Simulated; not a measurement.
# C6H16F2N2Sn: single points with varied inputs, part 2 of 2

Gaussian basis; the settings change from run to run. Earlier steps stand in the parts before.

### 9 B3LYP/def2-TZVPD

Set apart from the defaults: coordinates scaled by 0.92, finite nuclei, high accuracy.

File in.yaml:

```yaml
crystal:
  periodic: [false, false, false]
  atoms:
    - {symbol: C, position_ang: [-0.891761, -1.980684, -0.341987]}
    - {symbol: C, position_ang: [-1.625125, -1.046857, 0.391293]}
    - {symbol: C, position_ang: [-2.862435, -1.565421, 0.783465]}
    - {symbol: N, position_ang: [-1.834599, 0.049078, -0.356166]}
    - {symbol: Sn, position_ang: [-0.526699, 0.842305, -1.351513]}
    - {symbol: F, position_ang: [-1.026568, 2.536508, -1.382798]}
    - {symbol: F, position_ang: [-0.640847, 0.303704, -3.021268]}
    - {symbol: N, position_ang: [1.264323, 0.617840, -1.013700]}
    - {symbol: C, position_ang: [1.896573, 1.323786, -0.059556]}
    - {symbol: C, position_ang: [1.128416, 1.333162, 1.105315]}
    - {symbol: C, position_ang: [3.152154, 0.752435, 0.166602]}
    - {symbol: H, position_ang: [-0.753567, -2.820464, 0.191168]}
    - {symbol: H, position_ang: [0.022658, -1.629017, -0.580407]}
    - {symbol: H, position_ang: [-1.376502, -2.216400, -1.191047]}
    - {symbol: H, position_ang: [-1.100294, -0.826026, 1.229886]}
    - {symbol: H, position_ang: [-3.400278, -1.828149, -0.024019]}
    - {symbol: H, position_ang: [-3.390575, -0.886467, 1.304895]}
    - {symbol: H, position_ang: [-2.739299, -2.373734, 1.368268]}
    - {symbol: H, position_ang: [-2.386225, 0.673362, 0.058393]}
    - {symbol: H, position_ang: [1.750180, 0.588581, -1.808287]}
    - {symbol: H, position_ang: [2.035053, 2.284458, -0.346361]}
    - {symbol: H, position_ang: [0.246487, 1.802838, 0.966799]}
    - {symbol: H, position_ang: [0.947366, 0.393168, 1.415408]}
    - {symbol: H, position_ang: [1.604241, 1.823211, 1.841131]}
    - {symbol: H, position_ang: [3.698774, 0.738528, -0.677329]}
    - {symbol: H, position_ang: [3.663521, 1.276890, 0.855132]}
    - {symbol: H, position_ang: [3.051459, -0.194510, 0.489102]}
basis:
  gaussian: {orbitals: def2-TZVPD, nuclear_model: gaussian}
hamiltonian: {xc: {name: B3LYP}}
accuracy: high
output: {forces: true}
```

Launch:

```console
> dft run in.yaml --threads 11 --pin off --events-out ev --progress --plain --max-ram 120832MiB --backend cuda --devices 0, --max-vram 75GiB
```

The program printed, cut to the lines that bear on the results:

```text
Functional definition: B3LYP
  name "B3LYP"
  cite "Stephens, Devlin, Chabalowski & Frisch, J. Phys. Chem. 98, 11623 (1994) doi:10.1021/j100096a001"
  cite "Becke, Phys. Rev. A 38, 3098 (1988) doi:10.1103/PhysRevA.38.3098"
  cite "Lee, Yang & Parr, Phys. Rev. B 37, 785 (1988) doi:10.1103/PhysRevB.37.785"
  cite "Vosko, Wilk & Nusair, Can. J. Phys. 58, 1200 (1980) doi:10.1139/p80-159"
[...]
9517 factors; integrals over basis functions are off by at most 6.3e-8 eV
[...]
mean field -20732.86619830 eV, -761.9187795462 hartree, gradient 7.2e-8 eV, S^2 0.000000; 0 other end points of the search recorded, 0 dependent functions left out
[...]
reference -20732.86626509 eV, -761.9187820005 hartree; 53, 53 occupied and 523, 523 virtual orbitals, 9517 factors
Total energy: -20732.86626509 eV, -761.9187820005 hartree
[...]
Atom 17 at    -2.739299    -2.373734     1.368268 Å, force     0.251647    -3.052633     2.218722 eV/Å
Atom 18 at    -2.386225     0.673362     0.058393 Å, force    -3.032222     3.057876     1.888077 eV/Å
Atom 19 at     1.750180     0.588581    -1.808287 Å, force     2.488095    -0.505801    -3.920022 eV/Å
Atom 20 at     2.035053     2.284458    -0.346361 Å, force     0.565769     3.654155    -1.021634 eV/Å
Atom 21 at     0.246487     1.802838     0.966799 Å, force    -3.211948     1.706980    -0.287128 eV/Å
Atom 22 at     0.947366     0.393168     1.415408 Å, force    -0.695180    -3.424768     1.261585 eV/Å
Atom 23 at     1.604241     1.823211     1.841131 Å, force     1.634258     1.814156     2.869738 eV/Å
Atom 24 at     3.698774     0.738528    -0.677329 Å, force     2.144817    -0.116765    -3.074701 eV/Å
Atom 25 at     3.663521     1.276890     0.855132 Å, force     2.087427     1.839474     2.561928 eV/Å
Atom 26 at     3.051459    -0.194510     0.489102 Å, force    -0.259346    -3.542398     1.209899 eV/Å
Dipole moment:     0.327174    -0.181671     0.655174 e Å
```

Wall time 9.5 s (1 × H100 with 11 threads of AMD EPYC 7R13, shared host); peak host memory 2.6 GiB.

Largest force 6.567 eV/Å, dipole 3.62 D.

### 10 B2PLYP/def2-TZVPP

Options: charge -1, multiplicity 2.

File in.yaml:

```yaml
crystal:
  periodic: [false, false, false]
  atoms:
    - {symbol: C, position_ang: [-0.969306, -2.152918, -0.371725]}
    - {symbol: C, position_ang: [-1.766440, -1.137888, 0.425319]}
    - {symbol: C, position_ang: [-3.111343, -1.701544, 0.851593]}
    - {symbol: N, position_ang: [-1.994130, 0.053346, -0.387137]}
    - {symbol: Sn, position_ang: [-0.572499, 0.915549, -1.469036]}
    - {symbol: F, position_ang: [-1.115835, 2.757074, -1.503041]}
    - {symbol: F, position_ang: [-0.696572, 0.330113, -3.283987]}
    - {symbol: N, position_ang: [1.374264, 0.671565, -1.101848]}
    - {symbol: C, position_ang: [2.061492, 1.438898, -0.064734]}
    - {symbol: C, position_ang: [1.226539, 1.449089, 1.201429]}
    - {symbol: C, position_ang: [3.426254, 0.817864, 0.181089]}
    - {symbol: H, position_ang: [-0.819094, -3.065721, 0.207791]}
    - {symbol: H, position_ang: [0.024629, -1.770670, -0.630878]}
    - {symbol: H, position_ang: [-1.496197, -2.409130, -1.294616]}
    - {symbol: H, position_ang: [-1.195972, -0.897854, 1.336832]}
    - {symbol: H, position_ang: [-3.695954, -1.987119, -0.026107]}
    - {symbol: H, position_ang: [-3.685407, -0.963552, 1.418364]}
    - {symbol: H, position_ang: [-2.977498, -2.580146, 1.487248]}
    - {symbol: H, position_ang: [-2.593723, 0.731915, 0.063471]}
    - {symbol: H, position_ang: [1.902369, 0.639762, -1.965529]}
    - {symbol: H, position_ang: [2.212014, 2.483107, -0.376479]}
    - {symbol: H, position_ang: [0.267921, 1.959606, 1.050869]}
    - {symbol: H, position_ang: [1.029746, 0.427356, 1.538487]}
    - {symbol: H, position_ang: [1.743741, 1.981751, 2.001230]}
    - {symbol: H, position_ang: [4.020406, 0.802748, -0.736227]}
    - {symbol: H, position_ang: [3.982089, 1.387924, 0.929491]}
    - {symbol: H, position_ang: [3.316803, -0.211424, 0.531633]}
basis:
  gaussian: {orbitals: def2-TZVPP}
total_charge: -1
magnetization: {spin_polarized: true, initial_magnetization: 1}
hamiltonian: {xc: {name: B2PLYP}}
output: {forces: true}
```

Launched as before.

The program printed, cut to the lines that bear on the results:

```text
Functional definition: B2PLYP
  name "B2PLYP"
  cite "Grimme, J. Chem. Phys. 124, 034108 (2006) doi:10.1063/1.2148954"
  cite "Becke, Phys. Rev. A 38, 3098 (1988) doi:10.1103/PhysRevA.38.3098"
  cite "Lee, Yang & Parr, Phys. Rev. B 37, 785 (1988) doi:10.1103/PhysRevB.37.785"
[...]
3630 factors; integrals over basis functions are off by at most 1.0e-3 eV
[...]
mean field -20698.77105900 eV, -760.6658062873 hartree, gradient 6.1e-6 eV, S^2 0.754032; 0 other end points of the search recorded, 0 dependent functions left out
14 core orbitals not correlated: weight in the atoms' cores, before any rotation towards them, 1.000 or more for the frozen orbitals, at most 0.000 for the correlated occupied ones
reference -20698.77133299 eV, -760.6658163563 hartree; 40, 39 occupied and 530, 531 virtual orbitals, 3630 factors
second order -77.24998400 eV of doubles, -0.00000000 eV of singles
[...]
Atom 17 at    -2.977498    -2.580146     1.487248 Å, force    -0.046254    -0.145530     0.075845 eV/Å
Atom 18 at    -2.593723     0.731915     0.063471 Å, force    -0.124991     0.148280     0.181523 eV/Å
Atom 19 at     1.902369     0.639762    -1.965529 Å, force     0.207281     0.045792    -0.208639 eV/Å
Atom 20 at     2.212014     2.483107    -0.376479 Å, force     0.039970     0.047219     0.065321 eV/Å
Atom 21 at     0.267921     1.959606     1.050869 Å, force     0.144545    -0.158964    -0.038664 eV/Å
Atom 22 at     1.029746     0.427356     1.538487 Å, force    -0.022078     0.097674    -0.041466 eV/Å
Atom 23 at     1.743741     1.981751     2.001230 Å, force     0.140534     0.021506     0.086440 eV/Å
Atom 24 at     4.020406     0.802748    -0.736227 Å, force    -0.079644    -0.007890     0.029967 eV/Å
Atom 25 at     3.982089     1.387924     0.929491 Å, force     0.119541     0.041237     0.139053 eV/Å
Atom 26 at     3.316803    -0.211424     0.531633 Å, force    -0.005126     0.078037    -0.047779 eV/Å
Dipole moment:     0.311000    -0.455268     0.857022 e Å
```

Run time: 12 s. Hardware: 1 × H100 with 11 threads of AMD EPYC 7R13, shared host; peak host memory 6.6 GiB.

Largest force 2.100 eV/Å, ⟨S²⟩ 0.754.

### 11 The runs in one table

| level | charge | multiplicity | geometry | functions | energy (eV) | time |
| --- | --- | --- | --- | --- | --- | --- |
| PBE0-DH/def2-SVPD | 0 | 1 | relaxed | 366 | -20700.871 | 7.5 s |
| PBE0-DH/def2-SVP | 0 | 1 | relaxed | 246 | -20699.195 | 12 s |
| LC-wPBE/def2-TZVPP | 0 | 1 | relaxed | 584 | -20729.708 | 3.1 s |
| B2GP-PLYP/def2-SVPD | 0 | 1 | shaken | 366 | -20684.823 | 4.4 s |
| wPBEh/x2c-TZVPPall | 0 | 1 | relaxed | 594 | -182963.376 | 3.8 s |
| wB97X/def2-TZVP | 0 | 1 | relaxed | 456 | -20734.801 | 3.1 s |
| SPW92/STO-3G | 0 | 1 | relaxed | 93 | -176749.008 | 0.6 s |
| B3LYP/def2-TZVPD | 0 | 1 | scaled | 576 | -20732.866 | 9.5 s |
| B2PLYP/def2-TZVPP | -1 | 2 | relaxed | 584 | -20719.629 | 12 s |

### 12 Summary of results

This closing draws on all 2 parts.

```
                                         quantity                   value
                                             runs                       9
                                         quickest     SPW92/STO-3G, 0.6 s
                                          slowest  PBE0-DH/def2-SVP, 12 s
spread of total energies, same state and geometry             162264.2 eV
                  dipole, same state and geometry          4.34 to 4.35 D
```

**Reading.** Run time spans a factor of 20, from SPW92/STO-3G to PBE0-DH/def2-SVP. The jobs differ in tasks and options as well as level. The totals spread over 162264 eV; they can't be compared across methods or bases. Some of these runs are scalar-relativistic and others not, which shifts the totals of all-electron atoms past neon by eV; core potentials, where a basis has them, take the core out of the total altogether. At the PBE0-D4/def2-TZVP geometry and in the same state, runs without warnings or point charges leave forces up to 0.34 eV/Å (PBE0-DH/def2-SVP), against 19.6 eV/Å where the atoms were moved. At that geometry and state the dipole changes by 0 % between the lowest and highest value.
